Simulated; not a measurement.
# C3H12AlAs: single points with varied inputs

Aim: run C3H12AlAs under a spread of inputs, and see what each costs and gives.

Method: the settings change from run to run; program: unnamed code, Gaussian basis.

### Step 1. The relaxed structure

An earlier PBE0-D4 in a triple-zeta def2 set relaxation fixed the geometry.

SMILES `[CH3][Al-]([CH3])([CH3])[AsH3+]`, 17 atoms, charge 0, spin multiplicity 1.

Atoms are counted from 1 here; the program's logs count them from 0.

Bond lengths: C1–Al2 1.973 Å, C1–H6 1.097 Å, C1–H7 1.095 Å, C1–H8 1.095 Å, Al2–C3 1.973 Å, Al2–C4 1.973 Å, Al2–As5 2.729 Å, C3–H9 1.097 Å, C3–H10 1.095 Å, C3–H11 1.095 Å, C4–H12 1.095 Å, C4–H13 1.097 Å, C4–H14 1.095 Å, As5–H15 1.511 Å, As5–H16 1.511 Å, As5–H17 1.511 Å. Angles: Al2–C1–H6 109.9°, Al2–C1–H7 112.9°, Al2–C1–H8 112.9°, H6–C1–H7 106.5°, H6–C1–H8 106.5°, H7–C1–H8 107.7°, C1–Al2–C3 118.5°, C1–Al2–C4 118.5°, C1–Al2–As5 97.1°, C3–Al2–C4 118.5°, C3–Al2–As5 97.0°, C4–Al2–As5 97.2°, Al2–C3–H9 109.9°, Al2–C3–H10 112.9°, Al2–C3–H11 112.9°, H9–C3–H10 106.5°, H9–C3–H11 106.5°, H10–C3–H11 107.7° and more.

### Step 2. B97/def2-TZVPD

Options: unrestricted orbitals, relativity set to scalar.

Input file in.yaml:

```yaml
crystal:
  periodic: [false, false, false]
  atoms:
    - {symbol: C, position_ang: [-0.070577, 0.712369, -1.993466]}
    - {symbol: Al, position_ang: [0.399844, -0.234284, -0.327231]}
    - {symbol: C, position_ang: [1.957310, 0.397264, 0.706790]}
    - {symbol: C, position_ang: [-0.172188, -2.111057, -0.116836]}
    - {symbol: As, position_ang: [-1.523499, 0.886625, 1.251857]}
    - {symbol: H, position_ang: [0.605550, 0.405214, -2.800441]}
    - {symbol: H, position_ang: [0.022304, 1.799705, -1.906872]}
    - {symbol: H, position_ang: [-1.086073, 0.490930, -2.337181]}
    - {symbol: H, position_ang: [2.884225, 0.049757, 0.234825]}
    - {symbol: H, position_ang: [1.969755, 0.017657, 1.733517]}
    - {symbol: H, position_ang: [2.022718, 1.489003, 0.754273]}
    - {symbol: H, position_ang: [-0.126859, -2.456564, 0.920942]}
    - {symbol: H, position_ang: [0.488731, -2.769243, -0.693619]}
    - {symbol: H, position_ang: [-1.187722, -2.290935, -0.483939]}
    - {symbol: H, position_ang: [-2.510678, 1.877884, 0.681867]}
    - {symbol: H, position_ang: [-2.545955, 0.025100, 1.954958]}
    - {symbol: H, position_ang: [-1.145987, 1.710073, 2.460754]}
basis:
  gaussian: {orbitals: def2-TZVPD}
magnetization: {spin_polarized: true, initial_magnetization: 0}
hamiltonian: {xc: {name: B97}, pseudopotentials: {relativity: scalar}}
```

The run is started by

```console
dft run in.yaml --threads 4 --pin off --events-out ev --progress --plain --max-ram 11315MiB
```

The log of the run:

```text
Functional definition: B97
  name "B97"
  cite "Becke, J. Chem. Phys. 107, 8554 (1997) doi:10.1063/1.475007"
  parameter cx = 0.1943
  parameter cx0 = 0.8094
  parameter cx1 = 0.5073
  parameter cx2 = 0.7481
  parameter css0 = 0.1737
  parameter css1 = 2.3487
  parameter css2 = -2.4868
  parameter cos0 = 0.9454
  parameter cos1 = 0.7471
  parameter cos2 = -4.5961
  exchange = spin_sum(e_x_unif_s*poly(b97_u_x, cx0, cx1, cx2)) + cx*exact_x
  correlation = spin_sum(e_c_pw_same_spin*poly(b97_u_same, css0, css1, css2))
      + integral(e_c_pw_opposite_spin*poly(b97_u_opposite, cos0, cos1, cos2))
1832 factors; their error is unknown
mean field evaluation 1: about -71264.6965 eV, gradient 6.4e1 eV
mean field evaluation 2: about -71244.1587 eV, gradient 8.1e1 eV
mean field evaluation 4: about -71283.3559 eV, gradient 4.3e0 eV
mean field evaluation 8: about -71283.4381 eV, gradient 5.5e-2 eV
mean field evaluation 16: about -71283.6127 eV, gradient 1.4e-4 eV
mean field -71283.61265808 eV, -2619.6244474165 hartree, gradient 3.5e-5 eV, S^2 0.000000; 0 other end points of the search recorded, 0 dependent functions left out
reference -71283.61270350 eV, -2619.6244490854 hartree; 38, 38 occupied and 278, 278 virtual orbitals, 1832 factors
Total energy: -71283.61270350 eV, -2619.6244490854 hartree
Relativity: scalar
```

It took 31 s on 4 threads of Arm Neoverse V2, shared host; peak memory 1.7 GiB.

⟨S²⟩ 0.000.

### Step 3. r2SCANh/ANO-RCC-VTZP

Options: a grid of angular degree 11, D4 dispersion, high accuracy.

Edit in.yaml of step 2 so:

```diff
@@ -21,4 +21,4 @@
 basis:
-  gaussian: {orbitals: def2-TZVPD}
-magnetization: {spin_polarized: true, initial_magnetization: 0}
-hamiltonian: {xc: {name: B97}, pseudopotentials: {relativity: scalar}}
+  gaussian: {orbitals: ANO-RCC-VTZP, final_grid: {core_spheres: 5, valence_spheres: 4, degree: 11}}
+hamiltonian: {xc: {name: r2SCANh}, dispersion: d4}
+accuracy: high
```

The command is unchanged.

The log of the run, shortened:

```text
Functional definition: r2SCANh
  name "r2SCANh"
  cite "Bursch, Neugebauer, Ehlert & Grimme, J. Chem. Phys. 156, 134105 (2022) doi:10.1063/5.0086040"
  cite "Furness, Kaplan, Ning, Perdew & Sun, J. Phys. Chem. Lett. 11, 8208 (2020) doi:10.1021/acs.jpclett.0c02405"
  cite "Furness, Kaplan, Ning, Perdew & Sun, J. Phys. Chem. Lett. 11, 9248 (2020) doi:10.1021/acs.jpclett.0c03077"
  parent r2scan
[...]
6461 factors; integrals over basis functions are off by at most 4.4e-9 eV
[...]
mean field -71434.65733960 eV, -2625.1752370803 hartree, gradient 8.9e-8 eV, S^2 0.000000; 0 other end points of the search recorded, 0 dependent functions left out
reference -71434.65734154 eV, -2625.1752371518 hartree; 38, 38 occupied and 297, 297 virtual orbitals, 6461 factors
Total energy: -71434.76487890 eV, -2625.1791890768 hartree
Relativity: scalar
```

Run time: 2.5 min. Hardware: 4 threads of Arm Neoverse V2, shared host; peak memory 5.1 GiB.

### Step 4. r2SCAN50/aug-cc-pVTZ

Options: atoms shaken by 0.03 Å, a point charge of 0.50 e beside it, relativity set to scalar.

Input file in.yaml:

```yaml
crystal:
  periodic: [false, false, false]
  atoms:
    - {symbol: C, position_ang: [-0.087814, 0.736174, -1.985914]}
    - {symbol: Al, position_ang: [0.398454, -0.191040, -0.339314]}
    - {symbol: C, position_ang: [2.012236, 0.336871, 0.675838]}
    - {symbol: C, position_ang: [-0.190587, -2.081723, -0.156275]}
    - {symbol: As, position_ang: [-1.499411, 0.919021, 1.220594]}
    - {symbol: H, position_ang: [0.603169, 0.444434, -2.820419]}
    - {symbol: H, position_ang: [-0.002549, 1.814166, -1.904116]}
    - {symbol: H, position_ang: [-1.109048, 0.534757, -2.295585]}
    - {symbol: H, position_ang: [2.857006, 0.063709, 0.254918]}
    - {symbol: H, position_ang: [2.030988, -0.039296, 1.762031]}
    - {symbol: H, position_ang: [2.017646, 1.469118, 0.750345]}
    - {symbol: H, position_ang: [-0.078613, -2.440016, 0.924732]}
    - {symbol: H, position_ang: [0.496957, -2.751933, -0.667927]}
    - {symbol: H, position_ang: [-1.207837, -2.252782, -0.470271]}
    - {symbol: H, position_ang: [-2.565907, 1.948529, 0.681825]}
    - {symbol: H, position_ang: [-2.506116, 0.070711, 1.972315]}
    - {symbol: H, position_ang: [-1.163422, 1.757058, 2.465403]}
basis:
  gaussian: {orbitals: aug-cc-pVTZ, point_charges: [{charge: 0.50, position_ang: [7.001, 0.727, -0.201]}]}
hamiltonian: {xc: {name: r2SCAN50}, pseudopotentials: {relativity: scalar}}
output: {forces: true}
```

Same command.

The log of the run, shortened:

```text
Functional definition: r2SCAN50
  name "r2SCAN50"
  cite "Bursch, Neugebauer, Ehlert & Grimme, J. Chem. Phys. 156, 134105 (2022) doi:10.1063/5.0086040"
  cite "Furness, Kaplan, Ning, Perdew & Sun, J. Phys. Chem. Lett. 11, 8208 (2020) doi:10.1021/acs.jpclett.0c02405"
  cite "Furness, Kaplan, Ning, Perdew & Sun, J. Phys. Chem. Lett. 11, 9248 (2020) doi:10.1021/acs.jpclett.0c03077"
  parent r2scan
[...]
2321 factors; their error is unknown
[...]
mean field -71285.15254119 eV, -2619.6810370768 hartree, gradient 3.4e-5 eV, S^2 0.000000; 0 other end points of the search recorded, 0 dependent functions left out
[...]
reference -71285.15255953 eV, -2619.6810377510 hartree; 38, 38 occupied and 485, 485 virtual orbitals, 2321 factors
Total energy: -71285.15255953 eV, -2619.6810377510 hartree
Relativity: scalar
[...]
Atom 7 at    -1.109048     0.534757    -2.295585 Å, force     0.115928    -0.139629    -0.087933 eV/Å
Atom 8 at     2.857006     0.063709     0.254918 Å, force     4.071869    -1.366946    -2.098906 eV/Å
Atom 9 at     2.030988    -0.039296     1.762031 Å, force    -0.132642     0.521390    -1.776164 eV/Å
Atom 10 at     2.017646     1.469118     0.750345 Å, force     0.100558    -1.351765    -0.066875 eV/Å
Atom 11 at    -0.078613    -2.440016     0.924732 Å, force    -0.417656     0.663654    -1.425993 eV/Å
Atom 12 at     0.496957    -2.751933    -0.667927 Å, force    -0.250427     0.086582    -0.359886 eV/Å
Atom 13 at    -1.207837    -2.252782    -0.470271 Å, force    -0.062210    -0.234120    -0.124400 eV/Å
Atom 14 at    -2.565907     1.948529     0.681825 Å, force     1.520822    -1.437308     0.509448 eV/Å
Atom 15 at    -2.506116     0.070711     1.972315 Å, force     0.849317     0.440302    -0.790150 eV/Å
Atom 16 at    -1.163422     1.757058     2.465403 Å, force    -0.044009    -0.806651    -1.328100 eV/Å
Dipole moment:    -0.607084     0.306762     0.372339 e Å
```

It took 41 s on 4 threads of Arm Neoverse V2, shared host; peak memory 3.9 GiB.

Largest force 6.158 eV/Å, dipole 3.72 D.

### Step 5. wB97X/cc-pVTZ

Input file in.yaml:

```yaml
crystal:
  periodic: [false, false, false]
  atoms:
    - {symbol: C, position_ang: [-0.070577, 0.712369, -1.993466]}
    - {symbol: Al, position_ang: [0.399844, -0.234284, -0.327231]}
    - {symbol: C, position_ang: [1.957310, 0.397264, 0.706790]}
    - {symbol: C, position_ang: [-0.172188, -2.111057, -0.116836]}
    - {symbol: As, position_ang: [-1.523499, 0.886625, 1.251857]}
    - {symbol: H, position_ang: [0.605550, 0.405214, -2.800441]}
    - {symbol: H, position_ang: [0.022304, 1.799705, -1.906872]}
    - {symbol: H, position_ang: [-1.086073, 0.490930, -2.337181]}
    - {symbol: H, position_ang: [2.884225, 0.049757, 0.234825]}
    - {symbol: H, position_ang: [1.969755, 0.017657, 1.733517]}
    - {symbol: H, position_ang: [2.022718, 1.489003, 0.754273]}
    - {symbol: H, position_ang: [-0.126859, -2.456564, 0.920942]}
    - {symbol: H, position_ang: [0.488731, -2.769243, -0.693619]}
    - {symbol: H, position_ang: [-1.187722, -2.290935, -0.483939]}
    - {symbol: H, position_ang: [-2.510678, 1.877884, 0.681867]}
    - {symbol: H, position_ang: [-2.545955, 0.025100, 1.954958]}
    - {symbol: H, position_ang: [-1.145987, 1.710073, 2.460754]}
basis:
  gaussian: {orbitals: cc-pVTZ}
hamiltonian: {xc: {name: wB97X}}
output: {forces: true}
```

Same command.

The log of the run, shortened:

```text
Functional definition: wB97X
  name "wB97X"
  cite "Chai & Head-Gordon, J. Chem. Phys. 128, 084106 (2008) doi:10.1063/1.2834918"
  cite "Becke, J. Chem. Phys. 107, 8554 (1997) doi:10.1063/1.475007"
[...]
  # The coefficients of nought are those of the uniform gas.
[...]
      + exact_x_lr(omega)
[...]
      + integral(e_c_pw_opposite_spin*poly(b97_u_opposite, 1, cos1, cos2, cos3, cos4))
1886 factors; their error is unknown
493 factors; integrals over basis functions are off by at most 8.8e-6 eV
[...]
mean field -70748.30509323 eV, -2599.9522572527 hartree, gradient 4.4e-5 eV, S^2 0.000000; 0 other end points of the search recorded, 0 dependent functions left out
[...]
reference -70748.30504808 eV, -2599.9522555936 hartree; 38, 38 occupied and 297, 297 virtual orbitals, 1886 factors
Total energy: -70748.30504808 eV, -2599.9522555936 hartree
[...]
Atom 7 at    -1.086073     0.490930    -2.337181 Å, force     0.048506     0.019518     0.005224 eV/Å
Atom 8 at     2.884225     0.049757     0.234825 Å, force    -0.040426     0.032404     0.046714 eV/Å
Atom 9 at     1.969755     0.017657     1.733517 Å, force     0.011202     0.025019    -0.044647 eV/Å
Atom 10 at     2.022718     1.489003     0.754273 Å, force     0.008511    -0.051388     0.006442 eV/Å
Atom 11 at    -0.126859    -2.456564     0.920942 Å, force    -0.007630     0.003434    -0.052031 eV/Å
Atom 12 at     0.488731    -2.769243    -0.693619 Å, force    -0.052644     0.018470     0.041897 eV/Å
Atom 13 at    -1.187722    -2.290935    -0.483939 Å, force     0.047848    -0.005242     0.021280 eV/Å
Atom 14 at    -2.510678     1.877884     0.681867 Å, force     0.079134    -0.073344     0.023428 eV/Å
Atom 15 at    -2.545955     0.025100     1.954958 Å, force     0.081613     0.046058    -0.057806 eV/Å
Atom 16 at    -1.145987     1.710073     2.460754 Å, force    -0.008045    -0.062169    -0.091396 eV/Å
Dipole moment:    -0.459996     0.267866     0.377538 e Å
```

Run time: 20 s. Hardware: 4 threads of Arm Neoverse V2, shared host; peak memory 1.7 GiB.

Largest force 0.415 eV/Å, dipole 3.13 D.

(Part 1 of 2 ends here.)
